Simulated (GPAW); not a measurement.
# FeB2 (P6/mmm) in GPAW: reference runs

Aim: a first look at FeB2 with PBE, on the cell as given.

Program: GPAW 26.7.0. These are calculated values, not measurements. Logs are shortened: lines on timing, memory, paths and dates and some standing lists are left out, and cuts for length are marked. The log counts tension as positive stress, the text compression.

**1. The structure**

Symmetry: P6/mmm, No. 191, hexagonal system. Conventional cell: a = 3.045 Å, b = 3.045 Å, c = 3.035 Å, α = 90.00°, β = 90.00°, γ = 120.00°. Fe (site symmetry 6/mmm) has 12 B at 2.32 Å as nearest neighbours. B (site symmetry -6m2) is surrounded by 3 B at 1.76 Å.

**2. Single point, PBE, collinear spin, ferromagnetic start**

File run.py:

```python
from ase import Atoms
from ase.dft.bandgap import bandgap
from ase.io import write
from ase.units import GPa
from gpaw import GPAW, PW

atoms = Atoms(['Fe', 'B', 'B'],
              cell=[[3.045, 0.0, 0.0],
                    [-1.5225, 2.6370473545, 0.0],
                    [0.0, 0.0, 3.035]],
              scaled_positions=[[0.0, 0.0, 0.0],
                                [0.6666666667, 0.3333333333, 0.5],
                                [0.3333333333, 0.6666666667, 0.5]],
              pbc=True)
atoms.set_initial_magnetic_moments([3.0, 0.0, 0.0])

calc = GPAW(mode=PW(800),
            xc='PBE',
            kpts={'size': (10, 10, 9), 'gamma': True},
            occupations={'name': 'fermi-dirac', 'width': 0.05},
            nbands=18,
            convergence={'density': 1e-05, 'energy': 1e-05},
            maxiter=150,
            txt='gpaw.txt')
atoms.calc = calc
energy = atoms.get_potential_energy()
forces = atoms.get_forces()
stress = atoms.get_stress()
calc.write('gs.gpw')
write('result.traj', atoms)
print(f'Energy: {energy:.6f} eV')
print('Forces (eV/A):')
print(forces.round(4))
print('Stress (GPa):', (stress / GPa).round(3))
print('Moments:', calc.get_magnetic_moments().round(3))
print('Fermi level:', round(calc.get_fermi_level(), 4), 'eV')
print(f'Gap: {bandgap(calc)[0]:.4f} eV, direct: {bandgap(calc, direct=True)[0]:.4f} eV')
```

Potentials or basis: GPAW PAW data sets (gpaw-data 1.2.1), pw.

The run is started by

```sh
$ OMP_NUM_THREADS=1 python run.py
```

gpaw.txt:

```text
__  _  _
 | _ |_)|_||  |
 |__||  | ||/\| - 26.7.0

Input parameters:
  mode=PW(ecut=800.0),
  convergence={'density': 1e-05, 'energy': 1e-05},
  kpts=MonkhorstPack(size=(10, 10, 9), gamma=True),
  maxiter=150,
  nbands=18,
  occupations=Occupations(name='fermi-dirac', width=0.05),
  xc=XC(name='PBE')

Diagonalizing LCAO Hamiltonian
Converting LCAO to pw mode

         B
            B

       Fe

Atoms  # Å, Bohr magnetons
|   | symbol |         x |        y |        z |    initial magnetic moments |
|---|--------|-----------|----------|----------|-----------------------------|
| 0 |     Fe |  0.000000 | 0.000000 | 0.000000 | ( 0.0000,  0.0000,  3.0000) |
| 1 |      B |  1.522500 | 0.879016 | 1.517500 | ( 0.0000,  0.0000,  0.0000) |
| 2 |      B | -0.000000 | 1.758032 | 1.517500 | ( 0.0000,  0.0000,  0.0000) |

Unit cell  # Å
| periodic |         x |        y |        z |  lengths |     angles |
|----------|-----------|----------|----------|----------|------------|
|      yes |  3.045000 | 0.000000 | 0.000000 | 3.045000 |  90.000000 |
|      yes | -1.522500 | 2.637047 | 0.000000 | 3.045000 |  90.000000 |
|      yes |  0.000000 | 0.000000 | 3.035000 | 3.035000 | 120.000000 |

Number of symmetries: 24
Symmetry operations  # r_c * U_cc + t_c -> r_c
|    | kind |            matrix            |
|----|------|------------------------------|
|  0 |  σ   |  1, 1, 0,  0,-1, 0,  0, 0, 1 |
|  1 |  C2  |  1, 1, 0,  0,-1, 0,  0, 0,-1 |
|  2 |  C6  |  1, 1, 0, -1, 0, 0,  0, 0, 1 |
|  3 |  S6  |  1, 1, 0, -1, 0, 0,  0, 0,-1 |
|  4 |  E   |  1, 0, 0,  0, 1, 0,  0, 0, 1 |
|  5 |  σ   |  1, 0, 0,  0, 1, 0,  0, 0,-1 |
|  6 |  σ   |  1, 0, 0, -1,-1, 0,  0, 0, 1 |
|  7 |  C2  |  1, 0, 0, -1,-1, 0,  0, 0,-1 |
|  8 |  σ   |  0, 1, 0,  1, 0, 0,  0, 0, 1 |
|  9 |  C2  |  0, 1, 0,  1, 0, 0,  0, 0,-1 |
| 10 |  C3  |  0, 1, 0, -1,-1, 0,  0, 0, 1 |
| 11 |  S3  |  0, 1, 0, -1,-1, 0,  0, 0,-1 |
| 12 |  C6  |  0,-1, 0,  1, 1, 0,  0, 0, 1 |
| 13 |  S6  |  0,-1, 0,  1, 1, 0,  0, 0,-1 |
| 14 |  σ   |  0,-1, 0, -1, 0, 0,  0, 0, 1 |
| 15 |  C2  |  0,-1, 0, -1, 0, 0,  0, 0,-1 |
| 16 |  σ   | -1, 0, 0,  1, 1, 0,  0, 0, 1 |
| 17 |  C2  | -1, 0, 0,  1, 1, 0,  0, 0,-1 |
| 18 |  C2  | -1, 0, 0,  0,-1, 0,  0, 0, 1 |
| 19 |  i   | -1, 0, 0,  0,-1, 0,  0, 0,-1 |
| 20 |  C3  | -1,-1, 0,  1, 0, 0,  0, 0, 1 |
| 21 |  S3  | -1,-1, 0,  1, 0, 0,  0, 0,-1 |
| 22 |  σ   | -1,-1, 0,  0, 1, 0,  0, 0, 1 |
| 23 |  C2  | -1,-1, 0,  0, 1, 0,  0, 0,-1 |

BZ-sampling:
  Number of BZ points: 900
  Number of IBZ points: 70

  Monkhorst-Pack size: [10, 10, 9]
  Monkhorst-Pack shift: [0.05, 0.05, 0.0]

K-points  # in reciprocal-cell coordinates
|     |                                coordinates |     weight |
|-----|--------------------------------------------|------------|
|   0 | (  0.00000000,   0.00000000,   0.00000000) | 0.00111111 |
|   1 | (  0.00000000,   0.00000000,   0.11111111) | 0.00222222 |
|   2 | (  0.00000000,   0.00000000,   0.22222222) | 0.00222222 |
|   3 | (  0.00000000,   0.00000000,   0.33333333) | 0.00222222 |
|   4 | (  0.00000000,   0.00000000,   0.44444444) | 0.00222222 |
|   5 | (  0.10000000,   0.00000000,   0.00000000) | 0.00666667 |
|   6 | (  0.10000000,   0.00000000,   0.11111111) | 0.01333333 |
|   7 | (  0.10000000,   0.00000000,   0.22222222) | 0.01333333 |
|   8 | (  0.10000000,   0.00000000,   0.33333333) | 0.01333333 |
|   9 | (  0.10000000,   0.00000000,   0.44444444) | 0.01333333 |
| ... |                                            |            |
|  69 | (  0.50000000,   0.50000000,   0.44444444) | 0.00666667 |

Plane wave coefficients: 1262
Cutoff: 800.0 eV

Spin-components: 2 (collinear spins)
Bands:           18
Projectors:      16
Spin-degeneracy: 1
Datatype:        complex128

Density:
  Valence electrons: 14.0
  Components: 2
  Grid points: [20 20 20]
  Charge: 0.0  # |e|

Potential:
  Grid points: [20 20 20]

species:
  Fe:
    name:    Iron
    Z:       26.0
    valence: 8
    core:    18
    charge:  0.0  # [|e|]
    compensation charges:
      type: gauss
      rc: 0.33  # [Å]
      lmax: 2
    cutoffs:
      filter: 2.06  # [Å]
      core: 2.67  # [Å]
    projectors
    | kind |    occ | energy [eV] | rcut [Å] |
    |------|--------|-------------|----------|
    |   4s |  2.000 |      -5.291 |    1.164 |
    |   4p |  0.000 |      -1.326 |    1.058 |
    |   3d |  6.000 |      -7.505 |    1.058 |
    |    s |        |      21.920 |    1.164 |
    |    p |        |      25.885 |    1.058 |
    |    d |        |      19.706 |    1.058 |

    Using partial waves for Fe as LCAO basis

  B:
    name:    Boron
    Z:       5.0
    valence: 3
    core:    2
    charge:  0.0  # [|e|]
    compensation charges:
      type: gauss
      rc: 0.20  # [Å]
      lmax: 2
    cutoffs:
      filter: 1.14  # [Å]
      core: 1.38  # [Å]
    projectors
    | kind |    occ | energy [eV] | rcut [Å] |
    |------|--------|-------------|----------|
    |   2s |  2.000 |      -9.443 |    0.635 |
    |   2p |  1.000 |      -3.606 |    0.635 |
    |    s |        |      17.768 |    0.635 |
    |    p |        |      23.605 |    0.635 |
    |    d |        |       0.000 |    0.635 |

    Using partial waves for B as LCAO basis

Reference energy: -35958.433734  # eV

eigensolver:
  PPCG
  Converge bands: occupied
  niter=2

density mixing:
  MSR1-Mixer
  Pratt-step length: 0.05
  Maximum mixing coefficient: 0.75
  Old densities: 10
  SVD Regularization: 0.005
  Good broyden scale: 1.0
  Trust region scale: 1.0
  Backstep threshold: 4.0
  History deletion threshold: 6.0
  Fourier metric: weight=20.0, sigma=0.015

occupation numbers:
  Fermi-Dirac:
    width: 0.0500  # eV

poisson solver:
  ecut: 6400.0  # eV

xc functional:
[... 7 lines left out ...]

SCF iterations
|iter     | |      energy | eigst |  dens |  magmom |
|---------|-|-------------|-------|-------|---------|
|iter:   1| |  -23.190531 | +0.40 |       |  +3.0066|
|iter:   2| |  -22.854951 | -1.82 | -0.81 |  +3.0071|
|iter:   3| |  -22.434997 | -1.81 | -0.88 |  +2.9824|
|iter:   4| |  -22.428069 | -2.56 | -1.07 |  +2.8806|
|iter:   5| |  -22.461331 | -2.57 | -1.27 |  +2.7044|
|iter:   6| |  -22.475513 | -3.10 | -1.55 |  +2.5083|
|iter:   7| |  -22.476998 | -4.09 | -2.06 |  +2.4145|
|iter:   8| |  -22.477571 | -4.15 | -2.29 |  +2.3427|
|iter:   9| |  -22.477435 | -4.81 | -2.45 |  +2.3293|
|iter:  10| |  -22.477434c| -5.32 | -2.93 |  +2.3231|
|iter:  11| |  -22.477396c| -5.78 | -3.36 |  +2.3174|
|iter:  12| |  -22.477388c| -7.43c| -3.95 |  +2.3159|
|iter:  13| |  -22.477387c| -8.01c| -4.60 |  +2.3156|
|iter:  14| |  -22.477388c| -8.56c| -5.12c|  +2.3156|

Converged in 14 steps
Energy contributions relative to reference atoms: (reference = -35958.433734)

Energy contributions:
  Kinetic:          16.853325
  Coulomb:         -13.454387
  Zero:              0.099473
  External:          0.000000
  Xc:              -25.966637
  Entropy:          -0.018325
  Spinorbit:         0.000000
  ----------------------------
  Free energy:     -22.486551
  Extrapolated:    -22.477388

dipole moment: (-3.688203, -6.388155, -7.352181)  # |e|*Ang

Total magnetic moment: (0.000000, 0.000000, 2.315598)

Local magnetic moments
|        x |        y |        z |
|----------|----------|----------|
| 0.000000 | 0.000000 | 2.149012 |  # Fe   0
| 0.000000 | 0.000000 | 0.029431 |  # B    1
| 0.000000 | 0.000000 | 0.029431 |  # B    2

Fermi level: 11.030
Eigenvalues  # (at kpt = [0.000, 0.000, 0.000])
| band index |      eig [eV] | occ [0-1] |      eig [eV] | occ [0-1] |
|------------|---------------|-----------|---------------|-----------|
|          0 |        -3.546 |     1.000 |        -3.389 |     1.000 |
|          1 |         6.578 |     1.000 |         7.766 |     1.000 |
|          2 |         6.623 |     1.000 |         7.767 |     1.000 |
|          3 |         6.623 |     1.000 |         8.519 |     1.000 |
|          4 |         8.671 |     1.000 |         8.707 |     1.000 |
|          5 |         8.671 |     1.000 |        10.565 |     1.000 |
|          6 |         8.715 |     1.000 |        10.565 |     1.000 |
|          7 |        11.950 |     0.000 |        13.266 |     0.000 |
|          8 |        11.951 |     0.000 |        13.266 |     0.000 |
|          9 |        15.650 |     0.000 |        15.860 |     0.000 |
|         10 |        15.650 |     0.000 |        15.860 |     0.000 |
|         11 |        17.747 |     0.000 |        17.646 |     0.000 |
|         12 |        17.783 |     0.000 |        18.672 |     0.000 |
|         13 |        20.968 |     0.000 |        20.818 |     0.000 |
|         14 |        25.708 |     0.000 |        26.434 |     0.000 |
|        ... |               |           |               |           |
|         17 |        34.162 |     0.000 |        34.571 |     0.000 |

No gap
No difference between direct/indirect transitions

Forces  # eV/Ang
|        x |        y |       z |
|----------|----------|---------|
|  0.00000 |  0.00000 | 0.00000 |  # Fe   0
| -0.00000 |  0.00000 | 0.00000 |  # B    1
|  0.00000 | -0.00000 | 0.00000 |  # B    2

Stress tensor  # eV/Ang^3
|         x |         y |        z |
|-----------|-----------|----------|
|  0.080323 | -0.000000 | 0.000000 |
| -0.000000 |  0.080323 | 0.000000 |
|  0.000000 |  0.000000 | 0.043960 |

# Writing to gs.gpw (mode='')
```

Wall time 57 s (1 thread of AMD EPYC 7R43 (Zen 3), shared host); peak memory 0.2 GiB.

Results:

```
Free energy            : -22.4866 eV
Pressure               : -10.9 GPa
Band gap on the k mesh : none (metal or under the smearing width)
Net moment             : 2.32 μB per cell
Site moments           : Fe +2.15; B +0.03 μB
```

Levels at points of the mesh, in eV from the Fermi level:
Spin up:
```tsv
k point	band 6	band 7	band 8	band 9	band 10	band 11
(0.00, 0.00, 0.00)	-2.36	-2.31	0.92	0.92	4.62	4.62
(0.50, 0.50, 0.00)	-2.56	-2.07	-1.74	3.69	4.14	5.48
```
Spin down:
```csv
k point,band 4,band 5,band 6,band 7,band 8,band 9
"(0.00, 0.00, 0.00)",-2.51,-2.32,-0.46,-0.46,2.24,2.24
"(0.50, 0.50, 0.00)",-3.25,-2.81,-0.72,0.16,0.64,3.65
```

Caveat: a cell with one magnetic atom can't hold antiferromagnetic order, which such compounds often take.
